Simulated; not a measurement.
**TiCl (octet): trial inputs and their diagnosis**

2 inputs are run for TiCl (octet) as typed; the log has to tell whether the result can be used and what must change.

Computed with an electronic-structure code, Gaussian basis. Level: the settings change from run to run.

36 further runs of the same task are left out: 11 for a known fault of the program, 12 that didn't finish, 13 set aside as unsound or not needed. Runs told in other sessions of the task aren't counted.

**1. The geometry**

The geometry is a PBE0/def2-TZVP stationary point (not a proven minimum) of the parent state, kept for this charge and spin.

2 atoms, charge 0, spin multiplicity 8.

Atoms are counted from 1 here; the program's logs count them from 0.

No contacts short enough for the rule that draws bonds.

Geometry (Å):

```xyz
2

Ti    0.0000    0.0000    0.0000
Cl    0.0000    0.0000    3.2806
```

**2. Attempt 1**

Contents of in.yaml:

```yaml
crystal:
  periodic: [false, false, false]
  atoms:
    - {symbol: Ti, position_ang: [0.000000, 0.000000, 0.000000]}
    - {symbol: Cl, position_ang: [0.000000, 0.000000, 3.280600]}
basis:
  gaussian: {orbitals: 6-31G}
magnetization: {spin_polarized: false, initial_magnetization: 7}
correlation: {method: fic_mrcisd_q, electrons: valence, active_space: {window: {electrons: 9, orbitals: 9}, states: [{multiplicity: 8, weights: [-1, 1]}]}}
```

Launch:

```console
dft run in.yaml --threads 1 --pin off --events-out ev --progress --plain --max-ram 2393MiB
```

The log of the run:

```text
Error: set 0 asks for 2 states and needs as many positive weights; it has [-1.0, 1.0]
```

Wall time 0.03 s (1 thread of Intel Xeon Platinum 8488C, shared host).

What is wrong: The run was refused. The list of states asked for (weights, spin or count) can't be met. To mend it, mend what the message names.

**3. Attempt 2**

Contents of in.yaml:

```yaml
crystal:
  periodic: [false, false, false]
  atoms:
    - {symbol: Ti, position_ang: [0.000000, 0.000000, 0.000000]}
    - {symbol: Cl, position_ang: [0.000000, 0.000000, 3.280600]}
basis:
  gaussian: {orbitals: def2-SVP}
magnetization: {spin_polarized: false, initial_magnetization: 7}
correlation: {method: sc_nevpt2, electrons: outside_noble_gas, active_space: {window: {electrons: 13, orbitals: 2}}}
```

The command is unchanged.

The log of the run:

```text
Functional definition: HF
  name "HF"
  cite "Fock, Z. Phys. 61, 126 (1930) doi:10.1007/BF01340294"
  parent pbe
  exchange = exact_x
  correlation = 0
515 factors; integrals over basis functions are off by at most 2.1e-4 eV
mean field evaluation 1: about -35560.8177 eV, gradient 3.4e1 eV
mean field evaluation 2: about -35560.8438 eV, gradient 3.4e1 eV
mean field evaluation 4: about -35568.8639 eV, gradient 9.7e0 eV
mean field evaluation 8: about -35569.7204 eV, gradient 7.9e-1 eV
mean field evaluation 16: about -35569.7049 eV, gradient 7.6e-4 eV
mean field evaluation 32: about -35569.9815 eV, gradient 1.2e-3 eV
mean field evaluation 64: about -35568.2120 eV, gradient 9.0e0 eV
mean field evaluation 96: about -35569.9815 eV, gradient 1.7e-6 eV
mean field evaluation 128: about -35569.8787 eV, gradient 5.8e-5 eV
mean field evaluation 160: about -35569.9815 eV, gradient 2.8e-3 eV
mean field evaluation 192: about -35569.9798 eV, gradient 3.8e-2 eV
mean field evaluation 224: about -35569.9723 eV, gradient 9.2e-1 eV
mean field evaluation 256: about -35569.9813 eV, gradient 9.6e-2 eV
mean field evaluation 288: about -35569.1868 eV, gradient 7.9e-1 eV
mean field evaluation 320: about -35569.6833 eV, gradient 2.5e-1 eV
mean field evaluation 352: about -35569.8099 eV, gradient 4.0e-4 eV
mean field evaluation 384: about -35569.9639 eV, gradient 1.4e0 eV
mean field evaluation 416: about -35567.5161 eV, gradient 2.1e1 eV
mean field evaluation 448: about -35569.7423 eV, gradient 2.2e0 eV
mean field evaluation 480: about -35569.8099 eV, gradient 4.2e-6 eV
mean field evaluation 512: about -35570.0904 eV, gradient 1.3e0 eV
mean field evaluation 544: about -35569.6669 eV, gradient 3.0e-6 eV
mean field evaluation 576: about -35569.4727 eV, gradient 2.8e-4 eV
mean field evaluation 608: about -35564.2053 eV, gradient 2.2e1 eV
mean field evaluation 640: about -35568.1467 eV, gradient 9.6e-1 eV
mean field evaluation 672: about -35569.7049 eV, gradient 5.8e-6 eV
a density is far from that of the atoms, so the factors are made again for it
539 factors; integrals over basis functions are off by at most 1.6e-4 eV
mean field evaluation 704: about -35569.7288 eV, gradient 3.2e-1 eV
mean field evaluation 736: about -35569.9815 eV, gradient 7.9e-4 eV
mean field evaluation 768: about -35569.7049 eV, gradient 3.2e-4 eV
mean field evaluation 800: about -35569.9755 eV, gradient 1.5e0 eV
mean field evaluation 832: about -35569.9714 eV, gradient 9.7e-1 eV
mean field evaluation 864: about -35569.2198 eV, gradient 7.1e-1 eV
mean field evaluation 896: about -35569.6669 eV, gradient 6.1e-2 eV
mean field evaluation 928: about -35569.7049 eV, gradient 2.3e-3 eV
mean field evaluation 960: about -35569.7530 eV, gradient 4.9e-1 eV
mean field evaluation 992: about -35569.8745 eV, gradient 1.2e0 eV
mean field evaluation 1024: about -35569.7186 eV, gradient 2.4e-3 eV
mean field evaluation 1056: about -35569.5796 eV, gradient 2.1e0 eV
mean field evaluation 1088: about -35569.8102 eV, gradient 1.5e-3 eV
mean field evaluation 1120: about -35569.8057 eV, gradient 1.3e0 eV
mean field evaluation 1152: about -35569.6672 eV, gradient 2.2e-4 eV
mean field evaluation 1184: about -35569.4724 eV, gradient 1.4e-1 eV
mean field evaluation 1216: about -35569.9811 eV, gradient 6.0e-2 eV
mean field evaluation 1248: about -35568.1778 eV, gradient 1.1e0 eV
mean field -35569.98149832 eV, -1307.1727098639 hartree, gradient 1.9e-6 eV, S^2 15.750000; 19 other end points of the search recorded, 0 dependent functions left out
reference -35569.98149832 eV, -1307.1727098639 hartree; 23, 16 occupied and 26, 33 virtual orbitals, 539 factors
Error: 13 electrons in 2 orbitals form no window around the highest filled level of the reference
```

Run time: 43 s. Hardware: 1 thread of Intel Xeon Platinum 8488C, shared host.

What is wrong: The run stopped with an error. The active window can't be built from these electrons and orbitals. Fix: choose counts that fit the spin, the electrons and the basis.

**4. Summary**

```
attempt                  level                ended                                                               cause    time
      1    MRCISD+Q(9,9)/6-31G              refused  the list of states asked for (weights, spin or count) can't be met  0.03 s
      2  NEVPT2(13,2)/def2-SVP  stopped by an error  the active window can't be built from these electrons and orbitals    43 s
```

1 refused, 1 stopped by an error.
